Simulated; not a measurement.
# ZrGe (singlet): one geometry, many settings

Aim: run ZrGe (singlet) at one geometry under a spread of methods and options, and see what each costs and gives.

Method: the settings change from run to run; program: unnamed code, Gaussian basis.

18 further runs of the same task are left out: 7 for a known fault of the program, 3 that didn't finish, 8 set aside as unsound or not needed.

## (1) The system

The geometry is a PBE0/def2-TZVP stationary point (not a proven minimum). No spin-orbit coupling is included. Elements past krypton take def2 core potentials. The filled d shell of Ge may be among the frozen orbitals whatever the setting's name suggests; the logs give the count.

2 atoms, charge 0, spin multiplicity 1.

Atoms are counted from 1 here; the program's logs count them from 0.

Bond lengths: Zr1–Ge2 2.378 Å.

## (2) CCSDT(Q) on RHF/def2-SVP

in.yaml

```yaml
crystal:
  periodic: [false, false, false]
  atoms:
    - {symbol: Zr, position_ang: [0.000000, 0.000000, 0.000000]}
    - {symbol: Ge, position_ang: [0.000000, 0.000000, 2.378252]}
basis:
  gaussian: {orbitals: def2-SVP}
magnetization: {spin_polarized: false}
correlation: {method: ccsdt_q, electrons: outside_noble_gas}
scf: {lower_state_search: light}
```

Started as:

```
$ dft run in.yaml --threads 1 --pin off --events-out ev --progress --plain --max-ram 2393MiB
```

What it wrote (excerpt; [...] marks lines left out):

```text
Functional definition: HF
  name "HF"
  cite "Fock, Z. Phys. 61, 126 (1930) doi:10.1007/BF01340294"
  parent pbe
[...]
1041 factors; integrals over basis functions are off by at most 2.2e-7 eV
[...]
mean field -57727.51839918 eV, -2121.4471720525 hartree, gradient 2.6e-6 eV, S^2 0.000000; 20 other end points of the search recorded, 0 dependent functions left out; unrestricted orbitals would lower it
[...]
determinant -57727.51839918 eV, -2121.4471720525 hartree, with singles and doubles -57733.06132440 eV, -2121.6508707972 hartree
determinant -57727.09397319 eV, -2121.4315746850 hartree, with singles and doubles -57731.91477703 eV, -2121.6087359585 hartree
determinant -57725.92245061 eV, -2121.3885220243 hartree, with singles and doubles -57731.41776193 eV, -2121.5904709904 hartree
determinant -57725.64839213 eV, -2121.3784505609 hartree, with singles and doubles -57730.25082270 eV, -2121.5475867649 hartree
determinant -57724.85390155 eV, -2121.3492535705 hartree, with singles and doubles -57729.72505128 eV, -2121.5282650215 hartree
determinant -57724.04767021 eV, -2121.3196251155 hartree, with singles and doubles -57728.62708503 eV, -2121.4879155059 hartree
determinant -57723.72267274 eV, -2121.3076816788 hartree, with singles and doubles -57728.05544495 eV, -2121.4669081206 hartree
[...]
unrestricted determinant -57729.36669401 eV, -2121.5150956346 hartree, S^2 2.4740
18 core orbitals not correlated: weight in the atoms' cores, before any rotation towards them, 0.998 or more for the frozen orbitals, at most 0.001 for the correlated occupied ones
reference -57727.51839918 eV, -2121.4471720525 hartree; 4, 4 occupied and 41, 41 virtual orbitals, 1041 factors
second order -5.60045788 eV of doubles, -0.00000000 eV of singles
cycle   1  -4.94653519 eV  change    6.5e-1 eV  update   2.1e-1
[...]
cycle  30  -6.04895278 eV  change    6.8e-7 eV  update   4.2e-7
perturbative correction -0.10962397 eV, -0.0040286065 hartree
Total energy: -57733.67697593 eV, -2121.6734955735 hartree
```

Run time: 48 s. Hardware: 1 thread of Arm Neoverse V2, shared host; peak memory 0.25 GiB.

From the report: correlation -6.1586 eV; T1 0.037; largest double amplitude 0.26.

## (3) CCSD on RHF/def2-SVP

Edit in.yaml of step 2 so:

```diff
@@ -8,3 +8,3 @@
 magnetization: {spin_polarized: false}
-correlation: {method: ccsdt_q, electrons: outside_noble_gas}
-scf: {lower_state_search: light}
+correlation: {method: ccsd, electrons: all}
+scf: {lower_state_search: off}
```

Launched as before.

What it wrote (excerpt; [...] marks lines left out):

```text
Functional definition: HF
  name "HF"
  cite "Fock, Z. Phys. 61, 126 (1930) doi:10.1007/BF01340294"
  parent pbe
[...]
643 factors; integrals over basis functions are off by at most 4.9e-4 eV
[...]
mean field -57727.51835483 eV, -2121.4471704227 hartree, gradient 2.5e-6 eV, S^2 0.000000; 0 other end points of the search recorded, 0 dependent functions left out
reference -57727.51835483 eV, -2121.4471704227 hartree; 22, 22 occupied and 41, 41 virtual orbitals, 643 factors
second order -14.29962308 eV of doubles, -0.00000000 eV of singles
cycle   1  -12.41265782 eV  change     1.9e0 eV  update   2.1e-1
[...]
cycle  13  -13.36791374 eV  change   -4.3e-6 eV  update   3.5e-5
Total energy: -57740.88626857 eV, -2121.9384321914 hartree
Checks for a lower state left out: stability, starts, cluster_reference, orbital_swaps, neighbouring_geometries, increment
```

It took 1.9 s on 1 thread of Arm Neoverse V2, shared host.

From the report: correlation -13.3679 eV; T1 0.019; largest double amplitude 0.16.

## (4) BCCD(T) on UHF/def2-mTZVP

in.yaml

```yaml
crystal:
  periodic: [false, false, false]
  atoms:
    - {symbol: Zr, position_ang: [0.000000, 0.000000, 0.000000]}
    - {symbol: Ge, position_ang: [0.000000, 0.000000, 2.378252]}
basis:
  gaussian: {orbitals: def2-mTZVP}
magnetization: {spin_polarized: true, initial_magnetization: 0}
correlation: {method: bccd_t, electrons: outside_noble_gas}
accuracy: high
```

Same command.

What it wrote (excerpt; [...] marks lines left out):

```text
Functional definition: HF
  name "HF"
  cite "Fock, Z. Phys. 61, 126 (1930) doi:10.1007/BF01340294"
  parent pbe
[...]
1231 factors; integrals over basis functions are off by at most 4.6e-9 eV
[...]
mean field -57736.64175611 eV, -2121.7824492356 hartree, gradient 3.0e-8 eV, S^2 2.448423; 52 other end points of the search recorded, 0 dependent functions left out
determinant -57736.64175611 eV, -2121.7824492356 hartree, with singles and doubles -57739.86304297 eV, -2121.9008293443 hartree
determinant -57736.56041786 eV, -2121.7794601101 hartree, with singles and doubles -57739.68004225 eV, -2121.8941041920 hartree
determinant -57736.54595903 eV, -2121.7789287580 hartree, with singles and doubles -57739.99642046 eV, -2121.9057308766 hartree
determinant -57736.43285444 eV, -2121.7747722408 hartree, with singles and doubles -57739.50213409 eV, -2121.8875661874 hartree
[...]
determinant -57735.50941749 eV, -2121.7408365590 hartree, with singles and doubles -57739.82800176 eV, -2121.8995416034 hartree
determinant -57735.46489587 eV, -2121.7392004197 hartree, with singles and doubles -57739.86557555 eV, -2121.9009224150 hartree
[...]
18 core orbitals not correlated: weight in the atoms' cores, before any rotation towards them, 0.998 or more for the frozen orbitals, at most 0.002 for the correlated occupied ones
reference -57736.11918856 eV, -2121.7632452323 hartree; 4, 4 occupied and 47, 47 virtual orbitals, 1231 factors
second order -2.47136244 eV of doubles, -0.00000000 eV of singles
cycle   1  -3.91842270 eV  change    6.6e-2 eV  update   1.7e-1
[...]
cycle  49  -3.90651077 eV  change  -1.5e-10 eV  update  4.7e-10
perturbative correction -0.49014952 eV, -0.0180126626 hartree
WARN: the results are in doubt because among natural orbitals full CI differs from the method by -0.092 eV
Total energy: -57740.51584885 eV, -2121.9248195179 hartree
In doubt: among natural orbitals full CI differs from the method by -0.092 eV
```

It took 3.3 min on 1 thread of Arm Neoverse V2, shared host; peak memory 0.36 GiB.

From the report: ⟨S²⟩ of the determinant 2.126 (pure singlet: 0.00); correlation -4.3967 eV; largest double amplitude 0.15. The determinant is far from a pure spin state, so its energy mixes those of several spin states (harmless only where they are near-degenerate, as at dissociation). Mind the lines of doubt at the end of the log.

## (5) All runs side by side

 † marks a result that the program doubts.

| level | correlated | functions | energy (eV) | time |
| --- | --- | --- | --- | --- |
| CCSDT(Q) on RHF/def2-SVP | outside noble gas | 63 | -57733.6770 | 48 s |
| CCSD on RHF/def2-SVP | all | 63 | -57740.8863 | 1.9 s |
| BCCD(T) on UHF/def2-mTZVP † | outside noble gas | 69 | -57740.5158 | 3.3 min |

## (6) Summary of results

| quantity | value |
| --- | --- |
| runs | 3 |
| quickest | CCSD on RHF/def2-SVP, 1.9 s |
| slowest | BCCD(T) on UHF/def2-mTZVP †, 3.3 min |

What this shows: Total energies in different bases, with other cores or another treatment of relativity can't be set against each other. BCCD(T) on UHF/def2-mTZVP † took 103 times as long as CCSD on RHF/def2-SVP; the jobs differ in more than the method.
